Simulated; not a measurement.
**FeB2: equation of state with r2SCAN**

FeB2:

```
Fe B
1.0
     3.04500    0.00000    0.00000
    -1.52250    2.63705    0.00000
     0.00000    0.00000    3.03500
Fe B
1 2
Direct
  0.00000 0.00000 0.00000
  0.66667 0.33333 0.50000
  0.33333 0.66667 0.50000
```

| Quantity | Value |
| --- | --- |
| Program | unnamed code |
| Task | equation of state |
| Functional | r2SCAN |
| Potentials or basis | built-in PAW |
| Cutoff | 500 eV |
| Density cutoff | 2000 eV |
| k mesh | 10 × 10 × 9 |
| Occupations | fermi-dirac, width 0.05 eV |
| Spin | collinear spin, ferromagnetic start |
| Starting moments | [3.0, 0.0, 0.0] μB |

The equilibrium volume is 7.97 Å³/atom (rough: see the caveat). The bulk modulus at fixed shape and positions is 205 GPa (rough).

Energy against volume, from the lowest point:
| volume (Å³/atom) | energy (meV/atom) |
| --- | --- |
| 7.636 | 9.28 |
| 7.799 | 2.57 |
| 7.961 | 0.00 |
| 8.123 | 1.75 |
| 8.286 | 7.72 |
| 8.448 | 17.58 |
| 8.611 | 31.04 |


Caveat: the magnetic or orbital state may not be the lowest; the fit is doubtful: noisy points or a state that changes with volume; the cell was scaled at fixed shape and fractional positions, which overstates the stiffness of a crystal with free parameters, most of all of layers and chains; the PAW data sets were made with another functional, which shifts forces and pressure a little.

Time and hardware: a run of the r2SCAN equation of state behind this (3 atoms in its input) took 84 s of wall time on one thread of Intel Xeon at 2.3 GHz. The host was shared with other jobs. The program was a development build.
